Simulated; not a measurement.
# InGaN2: a line through a two-coordinate scan

One line of a two-coordinate grid on InGaN2 (P3m1, No. 156; 4 atoms in the cell): lattice constant c is varied, at lattice constant a (and b) = 3.320 Å.

Program: an electronic-structure code. Level of theory: DFT PBEsol, scalar-relativistic, plane waves, PAW. These are calculated values, not measurements.

16 further runs of the same task are left out: 16 set aside as unsound or not needed.

## 1. The system as given

Symmetry: P3m1, No. 156, trigonal system. Conventional cell: a = 3.354 Å, b = 3.354 Å, c = 5.501 Å, α = 90.00°, β = 90.00°, γ = 120.00°. Around In (site symmetry 3m) lie 4 N at 2.10 to 2.17 Å. Ga (site symmetry 3m) is surrounded by 4 N at 1.92 to 2.02 Å. N (site symmetry 3m) has 1 Ga at 1.92 Å and 3 In at 2.10 Å as nearest neighbours. Around N (site symmetry 3m) lie 3 Ga at 2.02 Å and 1 In at 2.17 Å.

Structure file:

```
In Ga N
1.0
     3.35381    0.00000    0.00000
    -1.67691    2.90449    0.00000
     0.00000    0.00000    5.50056
In Ga N
1 1 2
Direct
  0.00000 0.00000 0.99710
  0.66667 0.33333 0.49590
  0.66667 0.33333 0.14605
  0.00000 0.00000 0.60255
```

It goes back to an entry of the Materials Project, which need not be the stable form.

It is the result of an earlier relaxation at this level (volume 13.40 Å³/atom; gap on the mesh: 0.31 eV).

## 2. What is varied

The energy is mapped over the lattice constants a and c of the conventional cell.

- lattice constant a (and b): 7 values from 3.253 to 3.454 Å
- lattice constant c: 7 values from 5.061 to 5.941 Å

Nothing else is relaxed (fractional coordinates fixed). Energies count from the relaxed crystal. Points are written as (first, second).

## 3. Grid point (3.320 Å, 5.061 Å)

Contents of input.yaml:

```yaml
crystal:
  lattice:
    - [3.3203, 0.0, 0.0]
    - [-1.66015, 2.8754641482, 0.0]
    - [0.0, 0.0, 5.0605]
  atoms:
    - { symbol: In, position: [0.0, 0.0, 0.9971012173] }
    - { symbol: Ga, position: [0.6666666667, 0.3333333333, 0.4959017442] }
    - { symbol: "N", position: [0.6666666667, 0.3333333333, 0.1460468452] }
    - { symbol: "N", position: [0.0, 0.0, 0.6025491933] }
basis:
  ecutwfc: 520.0
kpoints:
  mp_grid: { grid: [12, 12, 6] }
hamiltonian:
  xc: pbesol
  pseudopotentials: { kind: paw, paw: { folder: soft_1 } }
scf:
  occupations: { method: gaussian, width: 0.03 }
output:
  forces: true
  stress: true
  eigenvalues: true
  write_density: true
  write_potential: true
  elf: true
  volumetric_format: npy
```

The run is started by

```console
> dft run input.yaml --threads 1 --pin off --max-ram 2048MiB --backend cpu --events-out ev --progress --plain --runs-dir out
```

Standard output:

```text
Warning: <dir> the record states the generating functional pbe (its physics header spells it `PBE`), which answers neither for hamiltonian.xc's functional nor for the pbesol family's — results may be inconsistent (PPs are generated against a specific XC)
Warning: <dir> the record states the generating functional pbe (its physics header spells it `PBE`), which answers neither for hamiltonian.xc's functional nor for the pbesol family's — results may be inconsistent (PPs are generated against a specific XC)
Warning: <dir> the record states the generating functional pbe (its physics header spells it `PBE`), which answers neither for hamiltonian.xc's functional nor for the pbesol family's — results may be inconsistent (PPs are generated against a specific XC)
Warning: RAYON_NUM_THREADS=1 ignored (pool sized by the plan → 1); use --threads N
Engine: dft, x86_64-unknown-linux-gnu
Pseudopotentials: kind: paw
Pseudopotential: In, paw, valence charge 13, recommended cutoff 420 eV (normal), <dir>
Pseudopotential: Ga, paw, valence charge 13, recommended cutoff 420 eV (normal), <dir>
Pseudopotential: N, paw, valence charge 5, recommended cutoff 420 eV (normal), <dir>
Functional definition: PBEsol
  exchange = pbesol_x
  correlation = pbesol_c
Crystal: 4 atoms, lattice volume = 48.315 Å³
Basis set: ecut = 520 eV, 1303 PW (Γ), exchange–correlation on 50×50×80 points (8 copies of the dense FFT grid, shifted against one another)
Bands: 22, of which v1, the nominal top of the filled ones, is band 18 counted from 1 (17 counted from 0)
Symmetry: 6 space group operations
Space group: P3m1 (ITA 156), of the structure as read, at distance tolerance 3.6e-5 Å
k-points: 100 of 864 (time reversal used)
Non-local potential: In, projectors of the file, l = 0: 2, l = 1: 2, l = 2: 2, l = 3: 1
Non-local potential: Ga, projectors of the file, l = 0: 2, l = 1: 2, l = 2: 3, l = 3: 1
Non-local potential: N, projectors of the file, l = 0: 2, l = 1: 2, l = 2: 1
PAW form: soft (Blöchl's): semilocal exchange-correlation on the pseudo side does not see the compensation charge
PAW frozen core: In, regenerated for the run's functional, and the local potential with it (the file was generated under x = pbe(κ = 0.804, μ = 0.2195149727645171), c = pbe(β = 0.06672455060314922))
PAW frozen core: Ga, regenerated for the run's functional, and the local potential with it (the file was generated under x = pbe(κ = 0.804, μ = 0.2195149727645171), c = pbe(β = 0.06672455060314922))
PAW frozen core: N, regenerated for the run's functional, and the local potential with it (the file was generated under x = pbe(κ = 0.804, μ = 0.2195149727645171), c = pbe(β = 0.06672455060314922))
PAW one-centre angular grid: In, 590 points (default); XC on 64 Gauss nodes
PAW one-centre angular grid: Ga, 590 points (default); XC on 64 Gauss nodes
PAW one-centre angular grid: N, 110 points (default); XC on 64 Gauss nodes
Initial density: superposition of atomic densities (chi_scale 0.1, normalization cell, long waves kept (reshape's long-wave potential 0.04 eV rms))
Initial wavefunctions: pseudopotential atomic-orbital guess
Functional: x = pbesol(κ = 0.804, μ = 0.12345679012345678), c = pbesol(β = 0.046)
SCF iter   1: F=—  HF=-10027.298906 eV  |F-HF|=—  |Δ(HF+E_count)|=         —  Δρ=9.84e-2  dr2=5.05e0  ethr=3.10e-3  ⟨swp⟩=5.4  Hψ=9971  notcnv=0
preconditioner: auto → Resta (q_TF=auto, 2.598 Å⁻¹)  ε∞=4.9  [insulator: Δε(μ)=1.897 eV  Ē_g=16.287 eV  σ=0.030 eV  W_gap=1.00  n_scr=22 (ndim 8)  ℏωp=32.1 eV  f_vac=0.000  D(μ)=0.00/eV (n_scr^D=0)  ε∞_Penn≈4.9]
SCF iter   2: F=—  HF=-10026.031235 eV  |F-HF|=—  |Δ(HF+E_count)|=    1.27e0  Δρ=4.03e-2  dr2=4.70e-1  ethr=3.10e-3  ⟨swp⟩=2.9  Hψ=5433  notcnv=0
SCF iter   3: F=—  HF=-10025.946576 eV  |F-HF|=—  |Δ(HF+E_count)|=   8.47e-2  Δρ=1.72e-2  dr2=1.07e-1  ethr=1.30e-3  ⟨swp⟩=2.0  Hψ=2604  notcnv=0
SCF iter   4: F=—  HF=-10025.924620 eV  |F-HF|=—  |Δ(HF+E_count)|=   2.20e-2  Δρ=3.02e-3  dr2=5.10e-3  ethr=2.96e-4  ⟨swp⟩=3.0  Hψ=4382  notcnv=0
SCF iter   5: F=—  HF=-10025.923343 eV  |F-HF|=—  |Δ(HF+E_count)|=   1.28e-3  Δρ=2.09e-3  dr2=1.47e-3  ethr=1.42e-5  ⟨swp⟩=2.0  Hψ=4385  notcnv=0
SCF iter   6: F=—  HF=-10025.923768 eV  |F-HF|=—  |Δ(HF+E_count)|=   4.25e-4  Δρ=7.96e-4  dr2=2.95e-4  ethr=4.08e-6  ⟨swp⟩=2.0  Hψ=3927  notcnv=0
SCF iter   7: F=—  HF=-10025.923787 eV  |F-HF|=—  |Δ(HF+E_count)|=   1.96e-5  Δρ=2.29e-4  dr2=2.49e-5  ethr=8.19e-7  ⟨swp⟩=2.0  Hψ=3652  notcnv=0
SCF iter   8: F=—  HF=-10025.923786 eV  |F-HF|=—  |Δ(HF+E_count)|=   1.53e-6  Δρ=7.42e-5  dr2=2.53e-6  ethr=6.93e-8  ⟨swp⟩=3.0  Hψ=4023  notcnv=0
SCF iter   9: F=—  HF=-10025.923789 eV  |F-HF|=—  |Δ(HF+E_count)|=   2.71e-6  Δρ=2.43e-5  dr2=2.67e-7  ethr=7.03e-9  ⟨swp⟩=2.0  Hψ=3761  notcnv=0
SCF iter  10: F=-10025.923789 eV  HF=-10025.923789 eV  |F-HF|=6.81e-9  |Δ(HF+E_count)|=   1.59e-7  Δρ=6.57e-6  dr2=1.95e-8  ethr=2.78e-10  ⟨swp⟩=9.4  Hψ=15823  notcnv=0
SCF 1 converged in 10 iterations: F = -10025.923789 eV  dr2 = 1.95e-8
SCF converged after 10 iterations
Free energy (F): -10025.923789 eV
Harris-Foulkes:  -10025.923789 eV  (|F-HF|=6.81e-9)
Internal energy: -10025.923789 eV  (E = F + TS)
E sigma→0 (E₀):  -10025.923789 eV
Fermi energy:    11.710871 eV
--- Per-component energies (eV) ---
  E_band       = 42.957531
  E_kinetic    = 597.441776
  E_local      = -2498.364543  (includes V_loc(G=0)·N_el)
  E_nonlocal   = 312.606395
  E_hartree    = 1333.694224
  E_xc         = -323.828393
  E_vxc        = -297.943705  (∫ρ·V_xc dr)
  E_paw        = -6344.818939  (= ΣΔE_a)
  E_vpaw       = -738.173346  (= ΣTr[D̂ρ^β])
  E_aug_tail   = -0.000083  (compensation charges beyond the density's cutoff)
  E_ewald      = -3103.809307
  E_core_change = 1.155080  (= ΣΔE_core)
  E_smearing   = -0.000000  (= −TS)
  E_closure    = 0.000000  (closes the sum)
  Σ components = -10025.923789   (vs F -10025.923789, Δ=0.00e0)
--- Forces (eV/Å), atoms counted from 1 ---
  atom   1  In     0.00000000     0.00000000     1.39508661
  atom   2  Ga     0.00000000     0.00000000     1.98367619
  atom   3  N      0.00000000     0.00000000    -1.88093568
  atom   4  N      0.00000000     0.00000000    -1.49779656
  max |Σ_I F_I| component: 3.06e-5 eV/Å
--- Stress (GPa, compression-positive) ---
       11.301333       0.000000       0.000000
        0.000000      11.301333       0.000000
        0.000000       0.000000      46.405048
  P = ⅓ Tr σ = 23.0026 GPa (230.026 kbar)
--- Band table (eV; the first three rows and the last of 100) ---
  k-point 0: bands = ["-4.9703", "-4.3185", "-2.4621", "-2.4621", "-2.4599", "-2.3082", "-2.3082", "-2.0953", "-2.0953", "-1.6511", "-1.6511", "0.0455", "4.1570", "9.6530", "9.6530", "11.1092", "11.2715", "11.2715", "12.1495", "14.6814", "19.7647", "20.3361"]
  k-point 1: bands = ["-4.8985", "-4.3052", "-2.4631", "-2.4631", "-2.4341", "-2.3195", "-2.3195", "-2.0822", "-2.0822", "-1.6531", "-1.6531", "-0.4066", "4.7879", "9.7335", "9.7335", "10.3152", "11.1862", "11.1862", "12.8792", "14.7294", "19.5427", "20.3202"]
  k-point 2: bands = ["-4.7403", "-4.2776", "-2.4626", "-2.4626", "-2.3433", "-2.3433", "-2.3101", "-2.0565", "-2.0565", "-1.6579", "-1.6579", "-1.2305", "6.1276", "9.0933", "9.9329", "9.9329", "10.9764", "10.9764", "13.7539", "14.8775", "18.9922", "20.3223"]
  k-point 99: bands = ["-4.4585", "-3.9600", "-2.3779", "-2.3671", "-2.3624", "-2.2460", "-2.0195", "-1.9953", "-1.8120", "-1.7193", "-0.2939", "0.5246", "4.7496", "5.3412", "6.8008", "7.3289", "9.5458", "10.2174", "17.3931", "17.5191", "17.8592", "18.7085"]
```

Wall time 21 s (1 thread of Intel Xeon Platinum 8175M at 2.50GHz (Skylake/Cascade Lake), shared host); peak memory 0.49 GiB.

Density in a lattice plane of the grid's cell (edges 3.32 and 5.06 Å, at 0.000 of the third edge), which holds In and N.

Ten even steps from ' ' (0.07 e/Å³) to '@' (10.84 e/Å³):
```
%%##==::                  ::==##
====::..                  ..::==
....                          ..
                                
..                              
::....                      ....
--::::..                  ..::::
----::..                  ..::--
--::::..                  ..::::
......                      ....
                                
                                
                                
                                
                                
                                
....                          ..
==--::..                  ..::--
##**==::                  ::==**
@@%%++--..              ..--++%%
```
Columns run along the first of these edges and rows up along the second, over one cell in 16 and 20 even steps from the bottom left corner. Atoms in the plane (fractional): In at (1.00, 1.00), N at (1.00, 0.60).

ELF in the same plane.

Values, 12 rows by 8 columns:
```
0.03 0.10 0.24 0.16 0.15 0.16 0.24 0.10
0.19 0.21 0.19 0.11 0.06 0.11 0.19 0.21
0.69 0.64 0.44 0.17 0.08 0.17 0.44 0.64
0.45 0.73 0.69 0.31 0.15 0.31 0.69 0.73
0.08 0.66 0.75 0.30 0.17 0.30 0.75 0.66
0.78 0.82 0.62 0.22 0.20 0.22 0.62 0.82
0.64 0.54 0.28 0.17 0.18 0.17 0.28 0.54
0.11 0.09 0.10 0.18 0.23 0.18 0.10 0.09
0.13 0.11 0.17 0.38 0.48 0.38 0.17 0.11
0.24 0.22 0.20 0.50 0.64 0.50 0.21 0.22
0.03 0.11 0.19 0.39 0.61 0.39 0.19 0.12
0.00 0.03 0.21 0.23 0.38 0.23 0.21 0.03
```
Columns run along the first of these edges and rows up along the second, over one cell in 8 and 12 even steps from the bottom left corner. Atoms in the plane (fractional): In at (1.00, 1.00), N at (1.00, 0.60).

Both are smooth fields of the valence electrons: close to the nuclei they are not physical.

The highest ELF values outside the cores: 0.85 on the N–Ga line, 0.7 Å from N; 0.83 in the shell around N, 0.6 Å from N.

That is 142 meV/atom from the zero.

## 4. Changed: basis.precision f64, occupations.method tetrahedron_uncorrected, eigensolver.kind davidson, ecutwfc left out, width left out

input.yaml: that of step 3 with these lines changed.

```diff
@@ -11,3 +11,3 @@
 basis:
-  ecutwfc: 520.0
+  precision: f64
 kpoints:
@@ -18,10 +18,7 @@
 scf:
-  occupations: { method: gaussian, width: 0.03 }
+  occupations: { method: tetrahedron_uncorrected }
+  eigensolver: { kind: davidson }
 output:
   forces: true
+  eigenvalues: true
   stress: true
-  eigenvalues: true
-  write_density: true
-  write_potential: true
-  elf: true
-  volumetric_format: npy
```

The run is started by

```console
> dft run input.yaml --threads 1 --pin off --max-ram 2048MiB --backend cpu --events-out ev --progress --plain --runs-dir out
```

Standard output, shortened:

```text
Warning: <dir> the record states the generating functional pbe (its physics header spells it `PBE`), which answers neither for hamiltonian.xc's functional nor for the pbesol family's — results may be inconsistent (PPs are generated against a specific XC)
[...]
Warning: RAYON_NUM_THREADS=1 ignored (pool sized by the plan → 1); use --threads N
[...]
[... 5 set-up lines as earlier in the session ...]
[...]
davidson cushion auto → on  (no smearing: the cushion is to keep the highest requested band from converging to the state above it; pin scf.eigensolver.cushion to override)
Crystal: 4 atoms, lattice volume = 48.315 Å³
Basis set: ecut = 420 eV, 953 PW (Γ), exchange–correlation on 48×48×72 points (8 copies of the dense FFT grid, shifted against one another)
[...]
[... 2 set-up lines as earlier in the session ...]
k-points: 100 of 864 (time reversal used)
[...]
SCF iter   1: F=—  HF=-10027.246401 eV  |F-HF|=—  |Δ(HF+E_count)|=         —  Δρ=9.79e-2  dr2=5.02e0  ethr=1.00e-1  ⟨swp⟩=4.1  Hψ=6986  notcnv=0
[...]
SCF iter  10: F=-10025.917412 eV  HF=-10025.917412 eV  |F-HF|=4.70e-9  |Δ(HF+E_count)|=   1.24e-7  Δρ=1.29e-5  dr2=7.47e-8  ethr=2.91e-9  ⟨swp⟩=3.0  Hψ=5932  notcnv=0
[...]
SCF converged after 10 iterations
Free energy (F): -10025.917412 eV
[...]
E sigma→0 (E₀):  -10025.917412 eV
Fermi energy:    11.271849 eV
[...]
--- Forces (eV/Å), atoms counted from 1 ---
  atom   1  In     0.00000000     0.00000000     1.39551736
  atom   2  Ga     0.00000000     0.00000000     1.98364812
  atom   3  N      0.00000000     0.00000000    -1.88051968
  atom   4  N      0.00000000     0.00000000    -1.49826287
[...]
--- Stress (GPa, compression-positive) ---
       11.303706       0.000000       0.000000
        0.000000      11.303706       0.000000
       -0.000000       0.000000      46.404569
  P = ⅓ Tr σ = 23.0040 GPa (230.040 kbar)
--- Band table (eV; the first three rows and the last of 100) ---
[... band rows left out ...]
[...]
```

Wall time 15 s (1 thread of Intel Xeon Platinum 8175M at 2.50GHz (Skylake/Cascade Lake), shared host); peak memory 0.43 GiB.

```
    run     ending        energy change  pressure (GPa)  gap (eV)  force (eV/Å)  cycles  time
 step 3  converged                    0            23.0      0.88          1.98      10  21 s
variant  converged  +1.6 meV/atom (σ→0)            23.0      0.88          1.98      10  15 s
```

Changing the arithmetic precision, smearing, solver and cutoff moves the energy by +1.6 meV/atom (σ→0 values). More than one kind of setting changed, and this run alone doesn't tell their shares apart.

## 5. The run at (3.320 Å, 5.207 Å)

input.yaml: that of step 3 with these lines changed.

```diff
@@ -4,3 +4,3 @@
     - [-1.66015, 2.8754641482, 0.0]
-    - [0.0, 0.0, 5.0605]
+    - [0.0, 0.0, 5.2072]
   atoms:
@@ -23,5 +23 @@
   eigenvalues: true
-  write_density: true
-  write_potential: true
-  elf: true
-  volumetric_format: npy
```

The run is started by

```console
> dft run input.yaml --threads 1 --pin off --max-ram 2048MiB --backend cpu --events-out ev --progress --plain --runs-dir out
```

Standard output, shortened:

```text
[...]
SCF converged after 10 iterations
Free energy (F): -10026.244565 eV
[...]
E sigma→0 (E₀):  -10026.244565 eV
Fermi energy:    11.188782 eV
[...]
--- Forces (eV/Å), atoms counted from 1 ---
  atom   1  In     0.00000000     0.00000000     0.62859498
  atom   2  Ga     0.00000000     0.00000000     1.04311110
  atom   3  N     -0.00000000     0.00000000    -0.92190379
  atom   4  N     -0.00000000     0.00000000    -0.74979279
[...]
--- Stress (GPa, compression-positive) ---
        8.570762       0.000000       0.000000
       -0.000000       8.570762      -0.000000
        0.000000       0.000000      27.702605
  P = ⅓ Tr σ = 14.9480 GPa (149.480 kbar)
--- Band table (eV; the first three rows and the last of 100) ---
  k-point 0: bands = ["-5.1549", "-4.5862", "-2.8943", "-2.8943", "-2.8824", "-2.7335", "-2.7335", "-2.5507", "-2.5507", "-2.1081", "-2.1081", "-0.5833", "3.8011", "9.3519", "9.3519", "10.6038", "10.8269", "10.8269", "11.5498", "14.2465", "18.9472", "19.9341"]
[...]
```

Wall time 17 s (1 thread of Intel Xeon Platinum 8175M at 2.50GHz (Skylake/Cascade Lake), shared host); peak memory 0.5 GiB.

On the map this point reads 62 meV/atom.

## 6. Grid point (3.320 Å, 5.354 Å)

input.yaml: that of step 5 with these lines changed.

```diff
@@ -4,3 +4,3 @@
     - [-1.66015, 2.8754641482, 0.0]
-    - [0.0, 0.0, 5.2072]
+    - [0.0, 0.0, 5.3539]
   atoms:
```

The run is started by

```console
> dft run input.yaml --threads 1 --pin off --max-ram 2048MiB --backend cpu --events-out ev --progress --plain --runs-dir out
```

Standard output, shortened:

```text
Warning: <dir> the record states the generating functional pbe (its physics header spells it `PBE`), which answers neither for hamiltonian.xc's functional nor for the pbesol family's — results may be inconsistent (PPs are generated against a specific XC)
[...]
Warning: RAYON_NUM_THREADS=1 ignored (pool sized by the plan → 1); use --threads N
[...]
[... 5 set-up lines as earlier in the session ...]
[...]
Crystal: 4 atoms, lattice volume = 51.116 Å³
Basis set: ecut = 520 eV, 1387 PW (Γ), exchange–correlation on 50×50×80 points (8 copies of the dense FFT grid, shifted against one another)
Bands: 22, of which v1, the nominal top of the filled ones, is band 18 counted from 1 (17 counted from 0)
[... 1 set-up line as earlier in the session ...]
Space group: P3m1 (ITA 156), of the structure as read, at distance tolerance 3.7e-5 Å
k-points: 100 of 864 (time reversal used)
[...]
SCF iter   1: F=—  HF=-10027.570366 eV  |F-HF|=—  |Δ(HF+E_count)|=         —  Δρ=8.89e-2  dr2=4.32e0  ethr=3.10e-3  ⟨swp⟩=5.4  Hψ=9943  notcnv=0
[...]
SCF iter  10: F=-10026.419474 eV  HF=-10026.419474 eV  |F-HF|=2.58e-9  |Δ(HF+E_count)|=   1.45e-7  Δρ=4.94e-6  dr2=9.53e-9  ethr=2.78e-10  ⟨swp⟩=5.1  Hψ=10004  notcnv=0
[...]
SCF converged after 10 iterations
Free energy (F): -10026.419474 eV
[...]
E sigma→0 (E₀):  -10026.419474 eV
Fermi energy:    10.686114 eV
[...]
--- Forces (eV/Å), atoms counted from 1 ---
  atom   1  In     0.00000000     0.00000000     0.11295332
  atom   2  Ga     0.00000000     0.00000000     0.38457605
  atom   3  N     -0.00000000     0.00000000    -0.25111997
  atom   4  N      0.00000000     0.00000000    -0.24639592
[...]
--- Stress (GPa, compression-positive) ---
        6.253879      -0.000000       0.000000
        0.000000       6.253879      -0.000000
        0.000000       0.000000      12.895767
  P = ⅓ Tr σ = 8.4678 GPa (84.678 kbar)
--- Band table (eV; the first three rows and the last of 100) ---
[... band rows left out ...]
[...]
```

It took 19 s on 1 thread of Intel Xeon Platinum 8175M at 2.50GHz (Skylake/Cascade Lake), shared host; peak memory 0.51 GiB.

Energy on the map's scale: 18 meV/atom.

## 7. The run at (3.320 Å, 5.501 Å)

input.yaml: that of step 6 with these lines changed.

```diff
@@ -4,3 +4,3 @@
     - [-1.66015, 2.8754641482, 0.0]
-    - [0.0, 0.0, 5.3539]
+    - [0.0, 0.0, 5.5005581007]
   atoms:
```

The run is started by

```console
> dft run input.yaml --threads 1 --pin off --max-ram 2048MiB --backend cpu --events-out ev --progress --plain --runs-dir out
```

Standard output, shortened:

```text
[...]
SCF converged after 9 iterations
Free energy (F): -10026.479206 eV
[...]
E sigma→0 (E₀):  -10026.479206 eV
Fermi energy:    10.200508 eV
[...]
--- Forces (eV/Å), atoms counted from 1 ---
  atom   1  In    -0.00000000     0.00000000    -0.20475638
  atom   2  Ga    -0.00000000     0.00000000    -0.05094539
  atom   3  N      0.00000000     0.00000000     0.19097687
  atom   4  N      0.00000000     0.00000000     0.06471159
[...]
--- Stress (GPa, compression-positive) ---
        4.277705       0.000000      -0.000000
        0.000000       4.277705      -0.000000
       -0.000000      -0.000000       1.243920
  P = ⅓ Tr σ = 3.2664 GPa (32.664 kbar)
--- Band table (eV; the first three rows and the last of 100) ---
  k-point 0: bands = ["-5.5335", "-5.1279", "-3.7225", "-3.7225", "-3.6764", "-3.5502", "-3.5502", "-3.4053", "-3.4053", "-2.9727", "-2.9727", "-1.7310", "3.1794", "8.7763", "8.7763", "9.6541", "10.0201", "10.0201", "10.3792", "13.4341", "17.4488", "19.1915"]
[...]
```

Run time: 15 s. Hardware: 1 thread of Intel Xeon Platinum 8175M at 2.50GHz (Skylake/Cascade Lake), shared host; peak memory 0.51 GiB.

That is 3.5 meV/atom from the zero.

(Part 1 of 2 ends here.)
